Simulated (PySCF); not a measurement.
# O2Zr: levels of theory, part 4 of 4

Aim: for O2Zr, compare levels of theory; the runs are relaxation and vibrations and intensities.

PySCF 2.14.0; relaxation, HF, def2-tzvpd, and further levels as typed in the inputs. Earlier steps stand in the parts before.

**5. Vibrations and intensities: vibrations and intensities, pbe, def2-tzvpd**

It takes the final geometry of step 4.

The input, run.py:

```python
from pyscf import gto, dft
from pyscf.hessian import thermo
import numpy as np
mol = gto.M(atom="mol.xyz", basis="def2-tzvpd", verbose=4)
mol.set(ecp='def2-tzvpd').build()
mf = dft.RKS(mol, xc="pbe").density_fit().run(conv_tol=1e-9)
mol.verbose = 0; x = mol.atom_coords(); n = x.size; h = np.zeros((n, n + 3))
def point(d):
    m = mol.set_geom_(x + d.reshape(-1, 3), unit="Bohr", inplace=False); s = dft.RKS(m, xc="pbe").density_fit()
    s.grids.level = 4
    s.run(mf.make_rdm1(), conv_tol=1e-10); g = s.nuc_grad_method(); g.grid_response = True
    return np.append(g.kernel(), s.dip_moment(unit="AU", verbose=0))
for k in range(n): d = np.zeros(n); d[k] = 0.01; h[k] = (point(d) - point(-d)) / 0.02
H = (h[:, :n] + h[:, :n].T) / 2
f = thermo.harmonic_analysis(mol, H.reshape(mol.natm, 3, mol.natm, 3).transpose(0, 2, 1, 3))
print("harmonic vibrations: frequency (1/cm), infrared intensity (km/mol)")
for w, q in zip(f["freq_wavenumber"], f["norm_mode"]): t = q.ravel() @ h[:, n:]; print(f"  {w.real - w.imag:9.2f} {974.88 * t @ t:9.2f}")
```

Run with:

```console
python run.py
```

Log:

```text
[INPUT] num. atoms = 3
[INPUT] num. electrons = 56
[INPUT] charge = 0
[INPUT] spin (= nelec alpha-beta = 2S) = 0
[INPUT] symmetry False subgroup None
[INPUT] Mole.unit = angstrom
[INPUT] Symbol           X                Y                Z      unit          X                Y                Z       unit  Magmom
[INPUT]  1 Zr     0.000001250000   0.000000000000  -0.002501680000 AA    0.000002362158   0.000000000000  -0.004727490051 Bohr   0.0
[INPUT]  2 O      1.430788740000   0.000000000000   1.061589320000 AA    2.703798860712   0.000000000000   2.006113071563 Bohr   0.0
[INPUT]  3 O     -1.430790080000   0.000000000000   1.061584550000 AA   -2.703801392945   0.000000000000   2.006104057570 Bohr   0.0

nuclear repulsion = 201.770452306568
number of shells = 42
number of NR pGTOs = 170
number of NR cGTOs = 120
basis = def2-tzvpd
ecp = {}

WARN: ECP not specified. The basis set def2-tzvpd include an ECP. Recommended ECP: def2-TZVPD.

******** <class 'pyscf.df.df_jk.DFRKS'> ********
method = DFRKS
initial guess = minao
damping factor = 0
level_shift factor = 0
DIIS = <class 'pyscf.scf.diis.CDIIS'>
diis_start_cycle = 1
diis_space = 8
diis_damp = 0
SCF conv_tol = 1e-09
SCF conv_tol_grad = None
SCF max_cycles = 50
direct_scf = False
XC library pyscf.dft.libxc version 7.0.0
    S. Lehtola, C. Steigemann, M. J.T. Oliveira, and M. A.L. Marques.,  SoftwareX 7, 1–5 (2018)
XC functionals = pbe
    J. P. Perdew, K. Burke, and M. Ernzerhof.,  Phys. Rev. Lett. 77, 3865 (1996)
    J. P. Perdew, K. Burke, and M. Ernzerhof.,  Phys. Rev. Lett. 78, 1396 (1997)
    J. P. Perdew, K. Burke, and M. Ernzerhof.,  Phys. Rev. Lett. 77, 3865 (1996)
    J. P. Perdew, K. Burke, and M. Ernzerhof.,  Phys. Rev. Lett. 78, 1396 (1997)
radial grids:
    Treutler-Ahlrichs [JCP 102, 346 (1995); DOI:10.1063/1.469408] (M4) radial grids

becke partition: Becke, JCP 88, 2547 (1988); DOI:10.1063/1.454033
pruning grids: <function nwchem_prune at 0x73609ad75c60>
grids dens level: 3
symmetrized grids: False
atomic radii adjust function: <function treutler_atomic_radii_adjust at 0x73609ad76980>
small_rho_cutoff = 0
Set gradient conv threshold to 3.16228e-05
Initial guess from minao.
tot grids = 50560
init E= -192.085304773474
  HOMO = -0.615175372420879  LUMO = -0.460894438931103  gap/eV = 4.19820
cycle= 1 E= -197.1699871682  delta_E= -5.08  |g|= 1.17  |ddm|= 5.08
  HOMO = -0.0283171264316185  LUMO = -0.0115179489978567  gap/eV = 0.45713
cycle= 2 E= -194.492306326261  delta_E= 2.68  |g|= 3.37  |ddm|= 3.37
  HOMO = -0.27047971553713  LUMO = -0.0827242835224808  gap/eV = 5.10909
cycle= 3 E= -197.003103753077  delta_E= -2.51  |g|= 1.41  |ddm|= 3.07
  HOMO = -0.241174326288181  LUMO = -0.146300340778627  gap/eV = 2.58165
cycle= 4 E= -197.489527421158  delta_E= -0.486  |g|= 0.131  |ddm|= 0.843
  HOMO = -0.19680626449102  LUMO = -0.138299673372824  gap/eV = 1.59205
cycle= 5 E= -197.49184425108  delta_E= -0.00232  |g|= 0.122  |ddm|= 0.253
  HOMO = -0.193149692123473  LUMO = -0.132993583010531  gap/eV = 1.63693
cycle= 6 E= -197.494823687182  delta_E= -0.00298  |g|= 0.0486  |ddm|= 0.0609
  HOMO = -0.196576725471893  LUMO = -0.13407837273401  gap/eV = 1.70067
cycle= 7 E= -197.495239471263  delta_E= -0.000416  |g|= 0.0174  |ddm|= 0.0197
  HOMO = -0.197578832946331  LUMO = -0.134128630701813  gap/eV = 1.72657
cycle= 8 E= -197.4952982879  delta_E= -5.88e-05  |g|= 0.00348  |ddm|= 0.00739
  HOMO = -0.197644315156808  LUMO = -0.133997153955885  gap/eV = 1.73193
cycle= 9 E= -197.495300944102  delta_E= -2.66e-06  |g|= 0.000292  |ddm|= 0.00212
  HOMO = -0.197647244938874  LUMO = -0.134007641734819  gap/eV = 1.73172
cycle= 10 E= -197.495300913717  delta_E= 3.04e-08  |g|= 0.000499  |ddm|= 0.000372
  HOMO = -0.197645135810152  LUMO = -0.134008850585062  gap/eV = 1.73163
cycle= 11 E= -197.495300964335  delta_E= -5.06e-08  |g|= 1.87e-05  |ddm|= 0.000262
  HOMO = -0.197643850792812  LUMO = -0.134007726530584  gap/eV = 1.73163
cycle= 12 E= -197.49530096441  delta_E= -7.54e-11  |g|= 2.21e-06  |ddm|= 1.46e-05
  HOMO = -0.197643484801556  LUMO = -0.134007150740011  gap/eV = 1.73163
Extra cycle  E= -197.495300964405  delta_E= 5.29e-12  |g|= 5.38e-06  |ddm|= 4.28e-06
converged SCF energy = -197.495300964405
harmonic vibrations: frequency (1/cm), infrared intensity (km/mol)
     303.93      6.27
     841.05    293.87
     907.55     36.58
```

Wall time 1.8 min (2 threads of Intel Xeon Platinum 8488C (Sapphire Rapids), shared host).

Harmonic frequencies from the force constants, with isotope-averaged masses (PySCF's default) and rigid motions projected out (i: imaginary):

| mode | cm⁻¹ | IR (km/mol) |
| --- | --- | --- |
| 1 | 304 | 6.3 |
| 2 | 841 | 293.9 |
| 3 | 908 | 36.6 |

**6. Summary of results**

This closing draws on all 4 parts.

```
                     quantity             value
harmonic frequencies (step 3)  300 to 1016 cm⁻¹
   zero-point energy (step 3)          0.139 eV
harmonic frequencies (step 5)   304 to 908 cm⁻¹
   zero-point energy (step 5)          0.127 eV
```

**Reading.** In step 3 all modes are real: a minimum. In step 5 all modes are real: a minimum.
